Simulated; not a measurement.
# ZrS: a line through an energy map, part 2 of 2

Aim: follow the energy of ZrS (Fm-3m, No. 225; 2 atoms in the cell) along one coordinate, total spin moment of the cell, held fixed, with the other held at volume per atom = 18.44 Å³.

DFT LDA, scalar-relativistic, plane waves, PAW. The steps go on from the part before.

### 10 Grid point (18.44 Å³, 0.7 μB)

The COD entry's cell or inner coordinates are ideal or old and differ from later refinements, so a difference from it is no clean test against experiment.

input.yaml reads:

```yaml
crystal:
  lattice:
    - [0.0, 2.6419716676, 2.6419716676]
    - [2.6419716676, 0.0, 2.6419716676]
    - [2.6419716676, 2.6419716676, 0.0]
  atoms:
    - { symbol: Zr, position: [0.0, 0.0, 0.0], spin: 0.7 }
    - { symbol: S, position: [0.5, 0.5, 0.5] }
basis:
  ecutwfc: 420
kpoints:
  mp_grid: { grid: [16, 16, 16] }
hamiltonian:
  xc: lda
  pseudopotentials: { kind: paw, paw: { folder: soft_1 } }
scf:
  occupations: { method: gaussian, width: 0.15 }
  lower_state_search: "off"
output:
  forces: true
  stress: true
  eigenvalues: true
  populations: true
magnetization:
  spin_polarized: true
  initial_magnetization: 0.7
  spin_locking: { lock_magnetization: hard }
```

On the command line:

```sh
dft run input.yaml --threads 2 --pin off --max-ram 4096MiB --backend cpu --events-out ev --progress --plain --runs-dir out
```

Output, cut to the lines that bear on the results:

```text
Warning: <dir> the record states the generating functional pbe (its physics header spells it `PBE`), which answers neither for hamiltonian.xc's functional nor for the lda family's — results may be inconsistent (PPs are generated against a specific XC)
[...]
Warning: output.stress: scf.convergence.dr2_threshold = 1e-7 eV (the SCF's general default) is looser than the 2e-10 eV advised for a printed stress (1e-10 eV for each atom of the cell: 2). What an SCF threshold leaves in a stress goes as its square root, and in the free energy as the [...]
Warning: RAYON_NUM_THREADS=2 ignored (pool sized by the plan → 2); use --threads N
[...]
Pseudopotentials: kind: paw
Pseudopotential: Zr, paw, valence charge 12, recommended cutoff 420 eV (normal), <dir>
Pseudopotential: S, paw, valence charge 6, recommended cutoff 420 eV (normal), <dir>
Functional definition: SPW92
[...]
Crystal: 2 atoms, lattice volume = 36.882 Å³
Basis set: ecut = 420 eV, 725 PW (Γ)
Bands: 14, of which v1, the nominal top of the filled ones, is band 9 counted from 1 (8 counted from 0)
Symmetry: 48 space group operations
[...]
Magnetization: 0.7000 μB (9.3500 up, 8.6500 down)
Absolute magnetization: 0.7000 μB (∫|ρ↑−ρ↓|, with the PAW one-centre terms)
Spin contamination: 0.0003 ħ² per cell (⟨S²⟩ above its minimum at these occupations)
Per-site moments (μB) at R_I (Å): [(0.34122449294165, 1.089813312885), (0.0728615307667864, 1.089813312885)]
Free energy (F): -4949.975664 eV
[...]
E sigma→0 (E₀):  -4949.967443 eV
Entropy (-TS):   -0.016442 eV (-8.221 meV/atom)
Fermi energy:    13.933774 (↑ 14.286647, ↓ 13.580902) eV
[...]
--- Forces (eV/Å), atoms counted from 1 ---
  atom   1  Zr    -0.00000000    -0.00000000    -0.00000000
  atom   2  S      0.00000000    -0.00000000     0.00000000
[...]
--- Stress (GPa, compression-positive) ---
       -9.944606       0.000000       0.000000
        0.000000      -9.944606       0.000000
        0.000000       0.000000      -9.944606
  P = ⅓ Tr σ = -9.9446 GPa (-99.446 kbar)
--- Band table (eV; the first three rows and the last of 290) ---
  k-point 0 ↑: bands = ["-35.9648", "-14.0030", "-14.0030", "-14.0030", "-1.7430", "10.4616", "10.4616", "10.4616", "12.5280", "12.5280", "12.5280", "13.1994", "13.1994", "15.5074"]
[...]
--- Löwdin populations: 2 sites ---
  site symbol       q [e]    m [muB]
     0     Zr     11.7183     0.6213
     1      S      6.1405     0.0383
  spilling = 0.007845 (of n_electrons = 18.000000)
```

Wall time 2.5 s (2 threads of Intel Xeon 6975P-C (Granite Rapids), shared host); peak memory 0.43 GiB.

### 11 Grid point (18.44 Å³, 0.8 μB)

Edit input.yaml of step 10 so:

```diff
@@ -6,3 +6,3 @@
   atoms:
-    - { symbol: Zr, position: [0.0, 0.0, 0.0], spin: 0.7 }
+    - { symbol: Zr, position: [0.0, 0.0, 0.0], spin: 0.8 }
     - { symbol: S, position: [0.5, 0.5, 0.5] }
@@ -25,3 +25,3 @@
   spin_polarized: true
-  initial_magnetization: 0.7
+  initial_magnetization: 0.8
   spin_locking: { lock_magnetization: hard }
```

On the command line:

```sh
dft run input.yaml --threads 2 --pin off --max-ram 4096MiB --backend cpu --events-out ev --progress --plain --runs-dir out
```

Output, cut to the lines that bear on the results:

```text
[...]
SCF converged after 7 iterations
Stability checked in part: among states of this total moment the steps that led to this state did not find it unstable. No probe was made; neither looks for a lower state of another moment (fixed_total_moment; see scf.lower_state_search)
Magnetization: 0.8000 μB (9.4000 up, 8.6000 down)
Absolute magnetization: 0.8000 μB (∫|ρ↑−ρ↓|, with the PAW one-centre terms)
Spin contamination: 0.0004 ħ² per cell (⟨S²⟩ above its minimum at these occupations)
Per-site moments (μB) at R_I (Å): [(0.3890718302847715, 1.089813312885), (0.08319265295125225, 1.089813312885)]
Free energy (F): -4949.937677 eV
[...]
E sigma→0 (E₀):  -4949.930166 eV
Entropy (-TS):   -0.015022 eV (-7.511 meV/atom)
Fermi energy:    13.921310 (↑ 14.329649, ↓ 13.512970) eV
[...]
--- Forces (eV/Å), atoms counted from 1 ---
  atom   1  Zr    -0.00000000     0.00000000    -0.00000000
  atom   2  S      0.00000000    -0.00000000     0.00000000
[...]
--- Stress (GPa, compression-positive) ---
       -9.598356       0.000000       0.000000
        0.000000      -9.598356       0.000000
       -0.000000       0.000000      -9.598356
  P = ⅓ Tr σ = -9.5984 GPa (-95.984 kbar)
--- Band table (eV; the first three rows and the last of 290) ---
  k-point 0 ↑: bands = ["-35.9672", "-14.0092", "-14.0092", "-14.0092", "-1.7514", "10.4542", "10.4542", "10.4542", "12.5107", "12.5107", "12.5107", "13.1875", "13.1875", "15.4912"]
[...]
--- Löwdin populations: 2 sites ---
  site symbol       q [e]    m [muB]
     0     Zr     11.7171     0.7098
     1      S      6.1412     0.0438
  spilling = 0.007873 (of n_electrons = 18.000000)
```

It took 2.5 s on 2 threads of Intel Xeon 6975P-C (Granite Rapids), shared host; peak memory 0.43 GiB.

### 12 Grid point (18.44 Å³, 0.9 μB)

Edit input.yaml of step 11 so:

```diff
@@ -6,3 +6,3 @@
   atoms:
-    - { symbol: Zr, position: [0.0, 0.0, 0.0], spin: 0.8 }
+    - { symbol: Zr, position: [0.0, 0.0, 0.0], spin: 0.9 }
     - { symbol: S, position: [0.5, 0.5, 0.5] }
@@ -25,3 +25,3 @@
   spin_polarized: true
-  initial_magnetization: 0.8
+  initial_magnetization: 0.9
   spin_locking: { lock_magnetization: hard }
```

On the command line:

```sh
dft run input.yaml --threads 2 --pin off --max-ram 4096MiB --backend cpu --events-out ev --progress --plain --runs-dir out
```

Output, cut to the lines that bear on the results:

```text
[...]
SCF converged after 7 iterations
Stability checked in part: among states of this total moment the steps that led to this state did not find it unstable. No probe was made; neither looks for a lower state of another moment (fixed_total_moment; see scf.lower_state_search)
Magnetization: 0.9000 μB (9.4500 up, 8.5500 down)
Absolute magnetization: 0.9000 μB (∫|ρ↑−ρ↓|, with the PAW one-centre terms)
Spin contamination: 0.0004 ħ² per cell (⟨S²⟩ above its minimum at these occupations)
Per-site moments (μB) at R_I (Å): [(0.4366463040771798, 1.089813312885), (0.09375375670307527, 1.089813312885)]
Free energy (F): -4949.893651 eV
[...]
E sigma→0 (E₀):  -4949.886690 eV
Entropy (-TS):   -0.013922 eV (-6.961 meV/atom)
Fermi energy:    13.902996 (↑ 14.376790, ↓ 13.429201) eV
[...]
--- Forces (eV/Å), atoms counted from 1 ---
  atom   1  Zr    -0.00000000     0.00000000     0.00000000
  atom   2  S      0.00000000    -0.00000000    -0.00000000
[...]
--- Stress (GPa, compression-positive) ---
       -9.197657      -0.000000       0.000000
       -0.000000      -9.197657       0.000000
        0.000000       0.000000      -9.197657
  P = ⅓ Tr σ = -9.1977 GPa (-91.977 kbar)
--- Band table (eV; the first three rows and the last of 290) ---
  k-point 0 ↑: bands = ["-35.9672", "-14.0131", "-14.0131", "-14.0131", "-1.7596", "10.4470", "10.4470", "10.4470", "12.4942", "12.4942", "12.4942", "13.1769", "13.1769", "15.4752"]
[...]
--- Löwdin populations: 2 sites ---
  site symbol       q [e]    m [muB]
     0     Zr     11.7157     0.7980
     1      S      6.1421     0.0497
  spilling = 0.007899 (of n_electrons = 18.000000)
```

Wall time 2.5 s (2 threads of Intel Xeon 6975P-C (Granite Rapids), shared host); peak memory 0.43 GiB.

### 13 Results

The summary covers parts 1 to 2.

| total spin moment of the cell, held fixed (μB) | step | energy (meV/atom) | pressure (GPa) | absolute magnetic moment (μB per cell) |
| --- | --- | --- | --- | --- |
| 0.0 | 3 | 0 | −11.13 | 0.00 |
| 0.1 | 4 | 1.4 | −11.10 | 0.10 |
| 0.2 | 5 | 5 | −11.02 | 0.20 |
| 0.3 | 6 | 12 | −10.88 | 0.30 |
| 0.4 | 7 | 21 | −10.71 | 0.40 |
| 0.5 | 8 | 33 | −10.50 | 0.50 |
| 0.6 | 9 | 47 | −10.24 | 0.60 |
| 0.7 | 10 | 63 | −9.95 | 0.70 |
| 0.8 | 11 | 82 | −9.60 | 0.80 |
| 0.9 | 12 | 104 | −9.20 | 0.90 |
| 1.0 | – | 130 | −8.74 | 1.00 |

Energies count from the lowest point of the line. Rows without a step come from runs not printed here or follow by symmetry.

The highest point computed, at 1.0 μB, lies 130 meV/atom above the lowest. This is one cut through a surface in two coordinates; the map's lowest point lies off it.
